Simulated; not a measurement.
# AsH2 (doublet): correlated methods under varied settings at a displaced geometry (v2)

Aim: run AsH2 (doublet) at one geometry under a spread of methods and options, and see what each costs and gives.

Program: an electronic-structure code, Gaussian basis. Level of theory: the settings change from run to run. These are calculated values, not measurements.

22 further runs of the same task are left out: 7 that didn't finish, 15 set aside as unsound or not needed.

## (1) What is computed

The geometry is a PBE0/def2-TZVP stationary point (not a proven minimum) with its atoms shifted at random (size 0.100 Å). No spin-orbit coupling is included. The filled d shell of As may be among the frozen orbitals whatever the setting's name suggests; the logs give the count.

3 atoms, charge 0, spin multiplicity 2.

Atoms are counted from 1 here; the program's logs count them from 0.

Bond lengths: As1–H2 1.533 Å, As1–H3 1.515 Å. Angles: H2–As1–H3 90.5°.

Geometry (Å):

```xyz
3
charge 0, multiplicity 2
As    0.0033   -0.0279   -0.0002
H    -0.1616    1.0531   -1.0745
H    -0.0849    1.0206    1.0891
```

## (2) BCCD(T) on UHF/6-31G

The input, in.yaml:

```yaml
crystal:
  periodic: [false, false, false]
  atoms:
    - {symbol: As, position_ang: [0.003316, -0.027898, -0.000197]}
    - {symbol: H, position_ang: [-0.161558, 1.053080, -1.074498]}
    - {symbol: H, position_ang: [-0.084938, 1.020647, 1.089122]}
basis:
  gaussian: {orbitals: 6-31G}
magnetization: {spin_polarized: true, initial_magnetization: 1}
correlation: {method: bccd_t, electrons: valence}
```

Started as:

```console
$ dft run in.yaml --threads 1 --pin off --events-out ev --progress --plain --max-ram 2393MiB
```

What it wrote:

```text
Functional definition: HF
  name "HF"
  cite "Fock, Z. Phys. 61, 126 (1930) doi:10.1007/BF01340294"
  parent pbe
  exchange = exact_x
  correlation = 0
315 factors; integrals over basis functions are off by at most 5.3e-4 eV
mean field evaluation 1: about -60816.5207 eV, gradient 5.3e0 eV
mean field evaluation 2: about -60816.5412 eV, gradient 5.3e0 eV
mean field evaluation 4: about -60816.8325 eV, gradient 4.7e-1 eV
mean field evaluation 8: about -60816.8377 eV, gradient 3.2e-3 eV
mean field evaluation 16: about -60816.8368 eV, gradient 1.5e-1 eV
mean field evaluation 32: about -60813.8631 eV, gradient 1.6e-3 eV
mean field -60816.83769707 eV, -2234.9775622343 hartree, gradient 7.0e-6 eV, S^2 0.758166; 1 other end points of the search recorded, 0 dependent functions left out
determinant -60816.83769707 eV, -2234.9775622343 hartree, with singles and doubles -60822.32798322 eV, -2235.1793265286 hartree
determinant -60813.86314841 eV, -2234.8682495872 hartree, with singles and doubles -60819.33161439 eV, -2235.0692120053 hartree
9 core orbitals not correlated: weight in the atoms' cores, before any rotation towards them, 1.000 or more for the frozen orbitals, at most 0.000 for the correlated occupied ones
reference -60816.83769707 eV, -2234.9775622343 hartree; 9, 8 occupied and 15, 16 virtual orbitals, 315 factors
second order -5.32307625 eV of doubles, -0.00000000 eV of singles
cycle   1  -5.48717799 eV  change    3.1e-3 eV  update   1.7e-3
cycle   2  -5.48581233 eV  change    1.4e-3 eV  update   7.0e-4
cycle   3  -5.48614760 eV  change   -3.4e-4 eV  update   4.2e-4
cycle   4  -5.48603993 eV  change    1.1e-4 eV  update   1.4e-4
cycle   5  -5.48615009 eV  change   -1.1e-4 eV  update   3.5e-5
cycle   6  -5.48614668 eV  change    3.4e-6 eV  update   1.2e-5
perturbative correction -0.05258711 eV, -0.0019325408 hartree
Total energy: -60822.37643087 eV, -2235.1811069470 hartree
```

Run time: 2.2 s. Hardware: 1 thread of Intel Xeon Platinum 8259CL at 2.50GHz, shared host.

From the report: ⟨S²⟩ of the determinant 0.758 (pure doublet: 0.75); correlation -5.5387 eV; largest double amplitude 0.06.

## (3) CCSD(T) on UHF/cc-pVTZ

Edit in.yaml of step 2 so:

```diff
@@ -7,4 +7,5 @@
 basis:
-  gaussian: {orbitals: 6-31G}
+  gaussian: {orbitals: cc-pVTZ}
 magnetization: {spin_polarized: true, initial_magnetization: 1}
-correlation: {method: bccd_t, electrons: valence}
+correlation: {method: ccsd_t, electrons: outside_noble_gas}
+accuracy: high
```

The command is unchanged.

What it wrote, shortened:

```text
Functional definition: HF
  name "HF"
  cite "Fock, Z. Phys. 61, 126 (1930) doi:10.1007/BF01340294"
  parent pbe
[...]
1048 factors; integrals over basis functions are off by at most 4.3e-9 eV
[...]
mean field -60827.92176327 eV, -2235.3848941538 hartree, gradient 1.4e-8 eV, S^2 0.765114; 2 other end points of the search recorded, 0 dependent functions left out
determinant -60827.92176327 eV, -2235.3848941538 hartree, with singles and doubles -60832.07521264 eV, -2235.5375306028 hartree
determinant -60824.87649920 eV, -2235.2729827634 hartree, with singles and doubles -60829.12513252 eV, -2235.4291171582 hartree
14 core orbitals not correlated: weight in the atoms' cores, before any rotation towards them, 1.000 or more for the frozen orbitals, at most 0.000 for the correlated occupied ones
reference -60827.92176327 eV, -2235.3848941538 hartree; 4, 3 occupied and 53, 54 virtual orbitals, 1048 factors
second order -3.41684575 eV of doubles, -0.00000000 eV of singles
cycle   1  -4.07567714 eV  change   -2.7e-1 eV  update   1.6e-2
[...]
cycle  18  -4.08449146 eV  change   2.6e-11 eV  update  3.4e-10
perturbative correction -0.12738423 eV, -0.0046812841 hartree
Total energy: -60832.13363895 eV, -2235.5396777304 hartree
```

Run time: 11 s. Hardware: 1 thread of Intel Xeon Platinum 8259CL at 2.50GHz, shared host; peak memory 0.33 GiB.

From the report: ⟨S²⟩ of the determinant 0.765 (pure doublet: 0.75); correlation -4.2119 eV; T1 0.013; largest double amplitude 0.06.

## (4) CCSD(T)/cc-pVDZ

Edit in.yaml of step 3 so:

```diff
@@ -7,5 +7,7 @@
 basis:
-  gaussian: {orbitals: cc-pVTZ}
+  gaussian: {orbitals: cc-pVDZ}
 magnetization: {spin_polarized: true, initial_magnetization: 1}
-correlation: {method: ccsd_t, electrons: outside_noble_gas}
+hamiltonian: {xc: {name: PBE0}}
+correlation: {method: ccsd_t, electrons: all, diis_vectors: 4}
 accuracy: high
+scf: {lower_state_search: full}
```

The command is unchanged.

What it wrote, shortened:

```text
Functional definition: PBE0
  name "PBE0"
  cite "Adamo & Barone, J. Chem. Phys. 110, 6158 (1999) doi:10.1063/1.478522"
  cite "Perdew, Burke & Ernzerhof, Phys. Rev. Lett. 77, 3865 (1996) doi:10.1103/PhysRevLett.77.3865"
  parent pbe
[...]
727 factors; integrals over basis functions are off by at most 4.5e-9 eV
[...]
mean field -60864.57126177 eV, -2236.7317383818 hartree, gradient 4.3e-8 eV, S^2 0.754073; 3 other end points of the search recorded, 0 dependent functions left out
reference -60825.66512213 eV, -2235.3019641217 hartree; 18, 17 occupied and 19, 20 virtual orbitals, 727 factors
second order -3.61352390 eV of doubles, -0.19717694 eV of singles
cycle   1  -4.07930559 eV  change   -2.7e-1 eV  update   5.0e-2
[...]
cycle  21  -4.25849917 eV  change   -2.1e-9 eV  update   1.9e-9
perturbative correction -0.11451410 eV, -0.0042083157 hartree
Total energy: -60830.03813541 eV, -2235.4626693955 hartree
```

It took 14 s on 1 thread of Intel Xeon Platinum 8259CL at 2.50GHz, shared host.

From the report: ⟨S²⟩ of the determinant 0.754 (pure doublet: 0.75); correlation -4.3730 eV; T1 0.007; largest double amplitude 0.06. The orbitals are Kohn-Sham ones, so correlation energy and T1 don't compare with those on Hartree-Fock orbitals.

## (5) CASCI(5,6)/6-31G*

The input, in.yaml:

```yaml
crystal:
  periodic: [false, false, false]
  atoms:
    - {symbol: As, position_ang: [0.003316, -0.027898, -0.000197]}
    - {symbol: H, position_ang: [-0.161558, 1.053080, -1.074498]}
    - {symbol: H, position_ang: [-0.084938, 1.020647, 1.089122]}
basis:
  gaussian: {orbitals: "6-31G*"}
magnetization: {spin_polarized: false, initial_magnetization: 1}
correlation: {active_space: {window: {electrons: 5, orbitals: 6}, fixed_orbitals: true, states: [{multiplicity: 2, weights: [0.5, 1]}, {multiplicity: 4, weights: [1]}]}}
output: {forces: true}
```

Launched as before.

What it wrote, shortened:

```text
Functional definition: HF
  name "HF"
  cite "Fock, Z. Phys. 61, 126 (1930) doi:10.1007/BF01340294"
  parent pbe
[...]
620 factors; integrals over basis functions are off by at most 6.0e-8 eV
[...]
mean field -60818.52726620 eV, -2235.0396527546 hartree, gradient 3.9e-6 eV, S^2 0.750000; 0 other end points of the search recorded, 0 dependent functions left out
reference -60818.52726620 eV, -2235.0396527546 hartree; 18, 17 occupied and 21, 22 virtual orbitals, 620 factors
state -60818.84656287 eV, -2235.0513866905 hartree
state -60815.52448826 eV, -2234.9293027004 hartree
state -60812.30028270 eV, -2234.8108153317 hartree
[...]
Total energy: -60814.89922096 eV, -2234.9063245509 hartree
Atom 0 at     0.003316    -0.027898    -0.000197 Å, force     0.077994    -0.661997    -0.025332 eV/Å
Atom 1 at    -0.161558     1.053080    -1.074498 Å, force    -0.084561     0.340630    -1.308173 eV/Å
Atom 2 at    -0.084938     1.020647     1.089122 Å, force     0.006566     0.321368     1.333505 eV/Å
Dipole moment:    -0.003796     0.033167     0.004594 e Å
```

Run time: 1.5 s. Hardware: 1 thread of Intel Xeon Platinum 8259CL at 2.50GHz, shared host.

From the report: 150 determinants; active occupations (of the averaged states) 1.98, 1.39, 1.21, 0.40, 0.02, 0.00.

## (6) MRCISD+Q(3,4)/def2-SVP

The input, in.yaml:

```yaml
crystal:
  periodic: [false, false, false]
  atoms:
    - {symbol: As, position_ang: [0.003316, -0.027898, -0.000197]}
    - {symbol: H, position_ang: [-0.161558, 1.053080, -1.074498]}
    - {symbol: H, position_ang: [-0.084938, 1.020647, 1.089122]}
basis:
  gaussian: {orbitals: def2-SVP}
magnetization: {spin_polarized: false, initial_magnetization: 1}
correlation: {method: fic_mrcisd_q, electrons: outside_noble_gas, active_space: {window: {electrons: 3, orbitals: 4}}}
accuracy: high
```

The command is unchanged.

What it wrote:

```text
Functional definition: HF
  name "HF"
  cite "Fock, Z. Phys. 61, 126 (1930) doi:10.1007/BF01340294"
  parent pbe
  exchange = exact_x
  correlation = 0
739 factors; integrals over basis functions are off by at most 4.8e-9 eV
mean field evaluation 1: about -60818.7480 eV, gradient 6.9e0 eV
mean field evaluation 2: about -60818.7578 eV, gradient 7.0e0 eV
mean field evaluation 4: about -60819.0329 eV, gradient 8.5e-1 eV
mean field evaluation 8: about -60819.0357 eV, gradient 4.6e-4 eV
mean field -60819.03570218 eV, -2235.0583374321 hartree, gradient 9.9e-9 eV, S^2 0.750000; 0 other end points of the search recorded, 0 dependent functions left out
reference -60819.03570218 eV, -2235.0583374321 hartree; 18, 17 occupied and 24, 25 virtual orbitals, 739 factors
state -60819.60753063 eV, -2235.0793517401 hartree
contracted CI cycle   1: correlation 0.00000000 eV, 0.0000000000 hartree, residual 1.25e1 eV
contracted CI cycle   2: correlation -2.71360781 eV, -0.0997232475 hartree, residual 2.45e0 eV
contracted CI cycle   3: correlation -2.82145801 eV, -0.1036866694 hartree, residual 7.76e-1 eV
contracted CI cycle   4: correlation -2.83244871 eV, -0.1040905701 hartree, residual 2.99e-1 eV
contracted CI cycle   5: correlation -2.83399297 eV, -0.1041473206 hartree, residual 1.08e-1 eV
contracted CI cycle   6: correlation -2.83420484 eV, -0.1041551067 hartree, residual 3.69e-2 eV
contracted CI cycle   7: correlation -2.83422736 eV, -0.1041559345 hartree, residual 1.18e-2 eV
contracted CI cycle   8: correlation -2.83422968 eV, -0.1041560198 hartree, residual 4.25e-3 eV
contracted CI cycle   9: correlation -2.83422999 eV, -0.1041560311 hartree, residual 1.61e-3 eV
contracted CI cycle  10: correlation -2.83423003 eV, -0.1041560326 hartree, residual 5.78e-4 eV
contracted CI cycle  11: correlation -2.83423004 eV, -0.1041560328 hartree, residual 2.12e-4 eV
contracted CI cycle  12: correlation -2.83423004 eV, -0.1041560328 hartree, residual 7.08e-5 eV
contracted CI cycle  13: correlation -2.83423004 eV, -0.1041560328 hartree, residual 2.59e-5 eV
contracted CI cycle  14: correlation -2.83423004 eV, -0.1041560328 hartree, residual 9.82e-6 eV
contracted CI cycle  15: correlation -2.83423004 eV, -0.1041560328 hartree, residual 3.88e-6 eV
state -60819.60753063 eV, -2235.0793517401 hartree; corrected -60822.62033987 eV, -2235.1900704374 hartree
state -60819.51372647 eV, -2235.0759045009 hartree
contracted CI cycle   1: correlation 0.00000000 eV, 0.0000000000 hartree, residual 1.29e1 eV
contracted CI cycle   2: correlation -2.73508114 eV, -0.1005123780 hartree, residual 2.66e0 eV
contracted CI cycle   3: correlation -2.87964340 eV, -0.1058249429 hartree, residual 1.00e0 eV
contracted CI cycle   4: correlation -2.90049448 eV, -0.1065912062 hartree, residual 3.31e-1 eV
contracted CI cycle   5: correlation -2.90285316 eV, -0.1066778861 hartree, residual 1.06e-1 eV
contracted CI cycle   6: correlation -2.90307468 eV, -0.1066860269 hartree, residual 3.13e-2 eV
contracted CI cycle   7: correlation -2.90309532 eV, -0.1066867851 hartree, residual 1.04e-2 eV
contracted CI cycle   8: correlation -2.90309772 eV, -0.1066868735 hartree, residual 3.78e-3 eV
contracted CI cycle   9: correlation -2.90309801 eV, -0.1066868841 hartree, residual 1.25e-3 eV
contracted CI cycle  10: correlation -2.90309804 eV, -0.1066868851 hartree, residual 3.69e-4 eV
contracted CI cycle  11: correlation -2.90309804 eV, -0.1066868852 hartree, residual 1.11e-4 eV
contracted CI cycle  12: correlation -2.90309804 eV, -0.1066868852 hartree, residual 3.59e-5 eV
contracted CI cycle  13: correlation -2.90309804 eV, -0.1066868852 hartree, residual 1.13e-5 eV
contracted CI cycle  14: correlation -2.90309804 eV, -0.1066868852 hartree, residual 3.53e-6 eV
contracted CI cycle  15: correlation -2.90309804 eV, -0.1066868852 hartree, residual 1.07e-6 eV
state -60819.51372647 eV, -2235.0759045009 hartree; corrected -60822.60227976 eV, -2235.1894067407 hartree
state -60819.60753063 eV, -2235.0793517401 hartree; corrected -60822.62033987 eV, -2235.1900704374 hartree
Total energy: -60822.62033987 eV, -2235.1900704374 hartree
```

Run time: 8 s. Hardware: 1 thread of Intel Xeon Platinum 8259CL at 2.50GHz, shared host.

From the report: 12 determinants; active occupations 1.97, 1.00, 0.03, 0.01.

(Continued in part 2 of 2.)
